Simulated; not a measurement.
# GaPH2 (singlet): B2PLYP, RKS PBE0, RPA-PBE over vertical spin and charge gaps and displaced geometries, cc-pVDZ

Aim: run GaPH2 (singlet) with these functionals over vertical spin and charge gaps and displaced geometries, and hold them against the top wave-function level at the same points.

Program: an electronic-structure code, Gaussian basis. Level of theory: cc-pVDZ, all electrons in the functionals, frozen cores in the correlation of double hybrids and RPA. These are calculated values, not measurements.

To be run: B2PLYP, RKS PBE0, RPA-PBE, at charge 0, singlet; charge 0, triplet; charge 1, doublet; displaced geometry v1; displaced geometry v2 (not every functional at every point).

26 further runs of the same task are left out: 10 for a known fault of the program, 5 that didn't finish, 11 set aside as unsound or not needed.

## 1. What is computed

The geometry is a PBE0/def2-TZVP stationary point (not a proven minimum). No spin-orbit coupling is included. The filled d shell of Ga may be among the frozen orbitals whatever the setting's name suggests; the logs give the count.

4 atoms, charge 0, spin multiplicity 1.

Atoms are counted from 1 here; the program's logs count them from 0.

Bond lengths: P1–Ga2 2.206 Å, Ga2–H3 1.566 Å, Ga2–H4 1.566 Å. Angles: P1–Ga2–H3 118.9°, P1–Ga2–H4 118.9°, H3–Ga2–H4 122.1°.

No dispersion term is added.

The geometry shown and the zero of energy belong to the point charge 0, singlet. The yardstick, UCCSD(T), and other wave-function levels (R restricted, U unrestricted, valence and pair active spaces) come from earlier runs.

## 2. B2PLYP, charge 0, singlet

File in.yaml:

```yaml
crystal:
  periodic: [false, false, false]
  atoms:
    - {symbol: P, position_ang: [0.000000, 0.000000, 1.555575]}
    - {symbol: Ga, position_ang: [0.000000, 0.000000, -0.650327]}
    - {symbol: H, position_ang: [0.000000, -1.370553, -1.408428]}
    - {symbol: H, position_ang: [0.000000, 1.370553, -1.408428]}
basis:
  gaussian: {orbitals: cc-pVDZ}
magnetization: {spin_polarized: true, initial_magnetization: 0}
hamiltonian: {xc: {name: B2PLYP}}
correlation: {electrons: outside_noble_gas}
```

The run is started by

```
dft run in.yaml --threads 1 --pin off --events-out ev --progress --plain --max-ram 2393MiB
```

The program printed:

```text
Functional definition: B2PLYP
  name "B2PLYP"
  cite "Grimme, J. Chem. Phys. 124, 034108 (2006) doi:10.1063/1.2148954"
  cite "Becke, Phys. Rev. A 38, 3098 (1988) doi:10.1103/PhysRevA.38.3098"
  cite "Lee, Yang & Parr, Phys. Rev. B 37, 785 (1988) doi:10.1103/PhysRevB.37.785"
  parameter a = 0.53
  parameter c = 0.27
  exchange = (1 - a)*b88_x + a*exact_x
  correlation = (1 - c)*lyp_c + c*(mp2_os + mp2_ss)
600 factors; integrals over basis functions are off by at most 7.8e-4 eV
mean field evaluation 1: about -61678.8639 eV, gradient 4.5e0 eV
mean field evaluation 2: about -61678.8671 eV, gradient 4.5e0 eV
mean field evaluation 4: about -61679.0563 eV, gradient 4.0e-1 eV
mean field evaluation 8: about -61679.0578 eV, gradient 1.1e-2 eV
mean field evaluation 16: about -61679.0578 eV, gradient 1.4e-6 eV
mean field evaluation 32: about -61679.0939 eV, gradient 3.7e-2 eV
mean field evaluation 64: about -61678.7387 eV, gradient 4.1e0 eV
mean field -61679.68800781 eV, -2266.6867262928 hartree, gradient 2.6e-6 eV, S^2 0.950901; 8 other end points of the search recorded, 0 dependent functions left out
19 core orbitals not correlated: weight in the atoms' cores, before any rotation towards them, 0.996 or more for the frozen orbitals, at most 0.004 for the correlated occupied ones
reference -61679.68814961 eV, -2266.6867315040 hartree; 5, 5 occupied and 31, 31 virtual orbitals, 600 factors
second order -4.81134322 eV of doubles, -0.00000000 eV of singles
Total energy: -61680.98721228 eV, -2266.7344711765 hartree
```

Wall time 9.5 s (1 thread of Arm Neoverse V2, shared host).

From the report: ⟨S²⟩ of the determinant 0.951 (pure singlet: 0.00). The determinant is far from a pure spin state, so its energy mixes those of several spin states (harmless only where they are near-degenerate, as at dissociation).

## 3. B2PLYP, charge 0, triplet

in.yaml: that of step 2 with these lines changed.

```diff
@@ -9,3 +9,3 @@
   gaussian: {orbitals: cc-pVDZ}
-magnetization: {spin_polarized: true, initial_magnetization: 0}
+magnetization: {spin_polarized: true, initial_magnetization: 2}
 hamiltonian: {xc: {name: B2PLYP}}
```

Launched as before.

The program printed, cut to the lines that bear on the results:

```text
Functional definition: B2PLYP
  name "B2PLYP"
  cite "Grimme, J. Chem. Phys. 124, 034108 (2006) doi:10.1063/1.2148954"
  cite "Becke, Phys. Rev. A 38, 3098 (1988) doi:10.1103/PhysRevA.38.3098"
  cite "Lee, Yang & Parr, Phys. Rev. B 37, 785 (1988) doi:10.1103/PhysRevB.37.785"
[...]
600 factors; integrals over basis functions are off by at most 7.8e-4 eV
[...]
mean field -61679.95778253 eV, -2266.6966403309 hartree, gradient 1.6e-6 eV, S^2 2.007223; 2 other end points of the search recorded, 0 dependent functions left out
19 core orbitals not correlated: weight in the atoms' cores, before any rotation towards them, 0.995 or more for the frozen orbitals, at most 0.005 for the correlated occupied ones
reference -61679.95792566 eV, -2266.6966455908 hartree; 6, 4 occupied and 30, 32 virtual orbitals, 600 factors
second order -4.79899696 eV of doubles, -0.00000000 eV of singles
Total energy: -61681.25365484 eV, -2266.7442627598 hartree
```

Wall time 2.5 s (1 thread of Arm Neoverse V2, shared host).

From the report: ⟨S²⟩ of the determinant 2.007 (pure triplet: 2.00).

From charge 0, singlet: -0.266 eV.

## 4. B2PLYP, charge 1, doublet

in.yaml: that of step 3 with these lines changed.

```diff
@@ -9,3 +9,4 @@
   gaussian: {orbitals: cc-pVDZ}
-magnetization: {spin_polarized: true, initial_magnetization: 2}
+total_charge: 1
+magnetization: {spin_polarized: true, initial_magnetization: 1}
 hamiltonian: {xc: {name: B2PLYP}}
```

The command is unchanged.

The program printed, cut to the lines that bear on the results:

```text
Functional definition: B2PLYP
  name "B2PLYP"
  cite "Grimme, J. Chem. Phys. 124, 034108 (2006) doi:10.1063/1.2148954"
  cite "Becke, Phys. Rev. A 38, 3098 (1988) doi:10.1103/PhysRevA.38.3098"
  cite "Lee, Yang & Parr, Phys. Rev. B 37, 785 (1988) doi:10.1103/PhysRevB.37.785"
[...]
600 factors; integrals over basis functions are off by at most 7.8e-4 eV
[...]
mean field -61670.86677898 eV, -2266.3625521126 hartree, gradient 2.7e-6 eV, S^2 1.202198; 11 other end points of the search recorded, 0 dependent functions left out
19 core orbitals not correlated: weight in the atoms' cores, before any rotation towards them, 0.994 or more for the frozen orbitals, at most 0.008 for the correlated occupied ones
reference -61670.86691862 eV, -2266.3625572442 hartree; 5, 4 occupied and 31, 32 virtual orbitals, 600 factors
second order -4.34959461 eV of doubles, -0.00000000 eV of singles
Total energy: -61672.04130916 eV, -2266.4057153007 hartree
```

Wall time 12 s (1 thread of Arm Neoverse V2, shared host).

From the report: ⟨S²⟩ of the determinant 1.202 (pure doublet: 0.75).

From charge 0, singlet: +8.946 eV.

## 5. B2PLYP, displaced geometry v1

File in.yaml:

```yaml
crystal:
  periodic: [false, false, false]
  atoms:
    - {symbol: P, position_ang: [0.000649, 0.010727, 1.563908]}
    - {symbol: Ga, position_ang: [-0.000184, -0.005416, -0.653147]}
    - {symbol: H, position_ang: [0.047780, -1.316659, -1.453861]}
    - {symbol: H, position_ang: [-0.054997, 1.361633, -1.424059]}
basis:
  gaussian: {orbitals: cc-pVDZ}
magnetization: {spin_polarized: true, initial_magnetization: 0}
hamiltonian: {xc: {name: B2PLYP}}
correlation: {electrons: outside_noble_gas}
```

Same command.

The program printed, cut to the lines that bear on the results:

```text
Functional definition: B2PLYP
  name "B2PLYP"
  cite "Grimme, J. Chem. Phys. 124, 034108 (2006) doi:10.1063/1.2148954"
  cite "Becke, Phys. Rev. A 38, 3098 (1988) doi:10.1103/PhysRevA.38.3098"
  cite "Lee, Yang & Parr, Phys. Rev. B 37, 785 (1988) doi:10.1103/PhysRevB.37.785"
[...]
600 factors; integrals over basis functions are off by at most 7.9e-4 eV
[...]
mean field -61679.69749852 eV, -2266.6870750700 hartree, gradient 2.1e-6 eV, S^2 0.955397; 7 other end points of the search recorded, 0 dependent functions left out
19 core orbitals not correlated: weight in the atoms' cores, before any rotation towards them, 0.996 or more for the frozen orbitals, at most 0.004 for the correlated occupied ones
reference -61679.69764034 eV, -2266.6870802820 hartree; 5, 5 occupied and 31, 31 virtual orbitals, 600 factors
second order -4.80205186 eV of doubles, -0.00000000 eV of singles
Total energy: -61680.99419434 eV, -2266.7347277627 hartree
```

Wall time 8.5 s (1 thread of Arm Neoverse V2, shared host).

From the report: ⟨S²⟩ of the determinant 0.955 (pure singlet: 0.00). The determinant is far from a pure spin state, so its energy mixes those of several spin states (harmless only where they are near-degenerate, as at dissociation).

From charge 0, singlet: -0.007 eV.

## 6. B2PLYP, displaced geometry v2

File in.yaml:

```yaml
crystal:
  periodic: [false, false, false]
  atoms:
    - {symbol: P, position_ang: [0.112836, -0.004670, 1.547459]}
    - {symbol: Ga, position_ang: [-0.052038, 0.003704, -0.646849]}
    - {symbol: H, position_ang: [0.024582, -1.399273, -1.413131]}
    - {symbol: H, position_ang: [0.107691, 1.286564, -1.394917]}
basis:
  gaussian: {orbitals: cc-pVDZ}
magnetization: {spin_polarized: true, initial_magnetization: 0}
hamiltonian: {xc: {name: B2PLYP}}
correlation: {electrons: outside_noble_gas}
```

The command is unchanged.

The program printed, cut to the lines that bear on the results:

```text
Functional definition: B2PLYP
  name "B2PLYP"
  cite "Grimme, J. Chem. Phys. 124, 034108 (2006) doi:10.1063/1.2148954"
  cite "Becke, Phys. Rev. A 38, 3098 (1988) doi:10.1103/PhysRevA.38.3098"
  cite "Lee, Yang & Parr, Phys. Rev. B 37, 785 (1988) doi:10.1103/PhysRevB.37.785"
[...]
600 factors; integrals over basis functions are off by at most 7.8e-4 eV
[...]
mean field -61679.59289121 eV, -2266.6832308225 hartree, gradient 1.7e-6 eV, S^2 0.949074; 7 other end points of the search recorded, 0 dependent functions left out
19 core orbitals not correlated: weight in the atoms' cores, before any rotation towards them, 0.996 or more for the frozen orbitals, at most 0.004 for the correlated occupied ones
reference -61679.59303226 eV, -2266.6832360059 hartree; 5, 5 occupied and 31, 31 virtual orbitals, 600 factors
second order -4.81402730 eV of doubles, -0.00000000 eV of singles
Total energy: -61680.89281963 eV, -2266.7310023108 hartree
```

Wall time 8.5 s (1 thread of Arm Neoverse V2, shared host).

From the report: ⟨S²⟩ of the determinant 0.949 (pure singlet: 0.00). The determinant is far from a pure spin state, so its energy mixes those of several spin states (harmless only where they are near-degenerate, as at dissociation).

From charge 0, singlet: +0.094 eV.

## 7. RKS PBE0, charge 0, singlet

File in.yaml:

```yaml
crystal:
  periodic: [false, false, false]
  atoms:
    - {symbol: P, position_ang: [0.000000, 0.000000, 1.555575]}
    - {symbol: Ga, position_ang: [0.000000, 0.000000, -0.650327]}
    - {symbol: H, position_ang: [0.000000, -1.370553, -1.408428]}
    - {symbol: H, position_ang: [0.000000, 1.370553, -1.408428]}
basis:
  gaussian: {orbitals: cc-pVDZ}
hamiltonian: {xc: {name: PBE0}}
```

Same command.

The program printed:

```text
Functional definition: PBE0
  name "PBE0"
  cite "Adamo & Barone, J. Chem. Phys. 110, 6158 (1999) doi:10.1063/1.478522"
  cite "Perdew, Burke & Ernzerhof, Phys. Rev. Lett. 77, 3865 (1996) doi:10.1103/PhysRevLett.77.3865"
  parent pbe
  parameter a = 0.25
  parameter kappa = 0.804
  parameter beta = 0.06672455060314922
  exchange = (1 - a)*pbe_x(kappa = kappa, mu = beta*pi^2/3) + a*exact_x
  correlation = pbe_c(beta = beta)
600 factors; integrals over basis functions are off by at most 7.8e-4 eV
mean field evaluation 1: about -61684.8345 eV, gradient 9.0e0 eV
mean field evaluation 2: about -61685.0588 eV, gradient 3.9e0 eV
mean field evaluation 4: about -61685.1170 eV, gradient 4.5e-1 eV
mean field evaluation 8: about -61685.1398 eV, gradient 2.0e-2 eV
mean field evaluation 16: about -61685.0432 eV, gradient 1.3e0 eV
mean field -61685.13984168 eV, -2266.8870774921 hartree, gradient 5.1e-5 eV, S^2 0.000000; 1 other end points of the search recorded, 0 dependent functions left out
reference -61685.13986737 eV, -2266.8870784365 hartree; 24, 24 occupied and 31, 31 virtual orbitals, 600 factors
Total energy: -61685.13986737 eV, -2266.8870784365 hartree
```

It took 1.4 s on 1 thread of Arm Neoverse V2, shared host.

(Part 1 of 2 ends here.)
